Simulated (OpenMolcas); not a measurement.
# Au³⁺ among point charges: CASSCF and CASPT2 levels and susceptibility, part 2 of 2

Aim: the splitting of the states of Au³⁺ in the field of 5 point charges, its lowest levels with spin-orbit coupling and its magnetic susceptibility.

OpenMolcas 26.06; ANO-RCC-VDZP, DKH2, active space 8 electrons in 5 orbitals (5d), orbitals: per spin and parity. Surroundings: 5 point charges of -2 e arranged as a square pyramid (C4v), 1.96 Å from the ion, with the axial distance 1.980 Å. Earlier steps stand in the parts before.

## (6) CASPT2: IPEA 0.25, imaginary shift 0.1 (closed shells correlated: 4f 5s 5p)

File a.inp:

```
>>> COPY JOB001 $Project.JobIph
&CASPT2
Multistate=10 1 2 3 4 5 6 7 8 9 10
NoMult
Frozen=23
IPEA=0.25
Imaginary=0.1
MaxIter=60
WThr=0.0 0.3 0.05
PrWF=0.5
NoMix
>>> COPY JOB002 $Project.JobIph
&CASPT2
Multistate=15 1 2 3 4 5 6 7 8 9 10 11 12 13 14 15
NoMult
Frozen=23
IPEA=0.25
Imaginary=0.1
MaxIter=60
WThr=0.0 0.3 0.05
PrWF=0.5
NoMix
```

Standard output:

```text
Orbital specifications:
      -----------------------

      Symmetry species                           1
                                                 a
      Frozen orbitals                           23
      Inactive orbitals                         11
      Active orbitals                            5
      Secondary orbitals                        20
      Deleted orbitals                           0
      Number of basis functions                 59
Type of calculation                        SS-CASPT2
      Fock operator                              state-specific
      IPEA shift                                 0.25
      Real shift                                 0.00
      Imaginary shift                            0.10
      The input orbitals will be transformed to quasi-canonical
Reference energy:      -18999.7177668434
      E2 (Non-variational):      -0.3086083433
      Shift correction:          -0.0001965781
      E2 (Variational):          -0.3088049215
      Total energy:          -19000.0265717648
      Residual norm:              0.0000005888
      Reference weight:           0.93637
      Contributions to the CASPT2 correlation energy
      Active & Virtual Only:         -0.1451010050
      One Inactive Excited:          -0.1063928005
      Two Inactive Excited:          -0.0571145379
Reference energy:      -18999.7177668434
      E2 (Non-variational):      -0.3086083411
      Shift correction:          -0.0001965781
      E2 (Variational):          -0.3088049192
      Total energy:          -19000.0265717625
      Residual norm:              0.0000005888
      Reference weight:           0.93637
      Contributions to the CASPT2 correlation energy
      Active & Virtual Only:         -0.1451010028
      One Inactive Excited:          -0.1063928005
      Two Inactive Excited:          -0.0571145379
::    CASPT2 Root  1     Total energy: -19000.02657176
::    CASPT2 Root  2     Total energy: -19000.02657176
::    CASPT2 Root  3     Total energy: -19000.03077604
::    CASPT2 Root  4     Total energy: -19000.01732379
::    CASPT2 Root  5     Total energy: -18999.97831146
::    CASPT2 Root  6     Total energy: -18999.97831148
::    CASPT2 Root  7     Total energy: -18999.96863763
::    CASPT2 Root  8     Total energy: -18999.93135402
::    CASPT2 Root  9     Total energy: -18999.89583378
::    CASPT2 Root 10     Total energy: -18999.89583376
Orbital specifications:
      -----------------------

      Symmetry species                           1
                                                 a
      Frozen orbitals                           23
      Inactive orbitals                         11
      Active orbitals                            5
      Secondary orbitals                        20
      Deleted orbitals                           0
      Number of basis functions                 59
Type of calculation                        SS-CASPT2
      Fock operator                              state-specific
      IPEA shift                                 0.25
      Real shift                                 0.00
      Imaginary shift                            0.10
      The input orbitals will be transformed to quasi-canonical
Reference energy:      -18999.7090625780
      E2 (Non-variational):      -0.3144820272
      Shift correction:          -0.0001960012
      E2 (Variational):          -0.3146780284
      Total energy:          -19000.0237406065
      Residual norm:              0.0000001777
      Reference weight:           0.93577
      Contributions to the CASPT2 correlation energy
      Active & Virtual Only:         -0.1506518176
      One Inactive Excited:          -0.1044162177
      Two Inactive Excited:          -0.0594139920
Reference energy:      -18999.6744037658
      E2 (Non-variational):      -0.3144334941
      Shift correction:          -0.0001956465
      E2 (Variational):          -0.3146291406
      Total energy:          -18999.9890329064
      Residual norm:              0.0000000333
      Reference weight:           0.93522
      Contributions to the CASPT2 correlation energy
      Active & Virtual Only:         -0.1483454692
      One Inactive Excited:          -0.1091440569
      Two Inactive Excited:          -0.0569439680
::    CASPT2 Root  1     Total energy: -19000.02374061
::    CASPT2 Root  2     Total energy: -18999.98903291
::    CASPT2 Root  3     Total energy: -18999.97643194
::    CASPT2 Root  4     Total energy: -18999.97167540
::    CASPT2 Root  5     Total energy: -18999.97167539
::    CASPT2 Root  6     Total energy: -18999.94091622
::    CASPT2 Root  7     Total energy: -18999.93433832
::    CASPT2 Root  8     Total energy: -18999.91796318
::    CASPT2 Root  9     Total energy: -18999.91796320
::    CASPT2 Root 10     Total energy: -18999.88080923
::    CASPT2 Root 11     Total energy: -18999.87825774
::    CASPT2 Root 12     Total energy: -18999.85990883
::    CASPT2 Root 13     Total energy: -18999.85990884
::    CASPT2 Root 14     Total energy: -18999.85400377
::    CASPT2 Root 15     Total energy: -18999.78446454
```

This run took 6.5 s in all on 1 thread of AMD EPYC 7R13 (Zen 3), shared host.

SS-CASPT2: lowest energy less the reference's lowest, -0.3130 hartree; reference weights 0.930 to 0.942.

States without spin-orbit coupling:

| state | degeneracy | E (cm-1) | free-ion L (%) |
| --- | --- | --- | --- |
| triplet | 1 | 0 | P (51) |
| triplet | 2 | 923 | F (94) |
| singlet | 1 | 1544 | G (59) |
| triplet | 1 | 2952 | F (100) |
| singlet | 1 | 9162 | G (100) |
| triplet | 2 | 11515 | F (94) |
| singlet | 1 | 11927 | D (76) |
| singlet | 2 | 12971 | D (65) |
| triplet | 1 | 13638 | F (100) |
| singlet | 1 | 19722 | G (50) |
| singlet | 1 | 21166 | D (87) |
| triplet | 1 | 21821 | F (51) |
| singlet | 2 | 24760 | G (79) |
| triplet | 2 | 29616 | P (88) |
| singlet | 1 | 32914 | G (76) |
| singlet | 1 | 33474 | G (87) |
| singlet | 2 | 37501 | G (87) |
| singlet | 1 | 38797 | G (91) |
| singlet | 1 | 54059 | S (90) |

With spin-orbit coupling:

| E (cm-1) | Degeneracy | 2S+1 | g |
| --- | --- | --- | --- |
| 0 | 1 | 3 |  |
| 1180 | 1 | 3 |  |
| 1760 | 1 | 3 |  |
| 2960 | 2 | 3 | 0.00 0.00 0.62 |
| 4210 | 1 | 3 |  |
| 6150 | 2 | 3 | 0.00 0.00 2.63 |
| 7950 | 1 | 3 |  |
| 14350 | 1 | 3 |  |
| 14510 | 2 | 3 | 0.00 0.00 1.51 |
| 16470 | 1 | 3 |  |
| 17560 | 1 | 3 |  |
| 17740 | 2 | 3 | 0.00 0.00 0.12 |
| 19350 | 2 | 3 | 0.00 0.00 1.51 |
| 19710 | 1 | 1 |  |
| 20000 | 1 | 3 |  |
| 20480 | 1 | 1 |  |
| 20780 | 1 | 3 |  |
| 23450 | 1 | 3 |  |
| 28840 | 2 | 3 | 0.00 0.00 1.03 |
| 29760 | 1 | 3 |  |
| 31800 | 1 | 3 |  |
| 32520 | 1 | 3 |  |
| 32550 | 2 | 1 | 0.00 0.00 3.51 |
| 34250 | 1 | 3 |  |

Powder χT (cm³ K/mol): 0.00 at 2 K, 0.01 at 5 K, 0.01 at 10 K, 0.02 at 20 K, 0.05 at 50 K, 0.11 at 100 K, 0.16 at 150 K, 0.22 at 200 K, 0.27 at 250 K, 0.33 at 300 K.

## (7) The methods side by side

A. CASSCF
B. SS-CASPT2, IPEA 0.25, imaginary shift 0.1 (closed shells correlated: 4f 5s 5p)

| method | ground state | first state of that spin (cm-1) | first gap with spin-orbit (cm-1) | χT at 300 K |
| --- | --- | --- | --- | --- |
| A | triplet | triplet 107.9 | 1104.9 | 0.79 |
| B | triplet | triplet 922.7 | 1179.7 | 0.33 |

## (8) What came out

What follows sums up all 2 parts.

```
                                            quantity                                                                           value
                                              method  SS-CASPT2, IPEA 0.25, imaginary shift 0.1 (closed shells correlated: 4f 5s 5p)
                              spin-free ground state                                             triplet, 1-fold in its orbital part
first state of the same spin within the active space                                                             triplet at 923 cm⁻¹
                                        lowest level                                                                          1-fold
                                          next level                                                                     1179.7 cm⁻¹
                                         χT at 300 K                                                                  0.33 cm³ K/mol
                           effective moment at 300 K                                                                         1.63 μB
```

Cost by method:

| method | time of its own steps | time with the reference |
| --- | --- | --- |
| A. CASSCF | 9.7 s | 9.7 s |
| B. SS-CASPT2, IPEA 0.25, imaginary shift 0.1, +4f 5s 5p | 6.5 s | 16 s |

Times are of one thread on a shared host.

What this shows: The spin-free ground state (triplet) comes to 51 % from free-ion P terms and keeps the highest spin of the shell. χT at 300 K is 0.33, against 1.00 cm³ K/mol for the spin alone, so spin-orbit coupling lowers it. The field of point charges can differ much from that of real complexes. Point charges carry no covalency, so the field is a model and not that of real ligands.
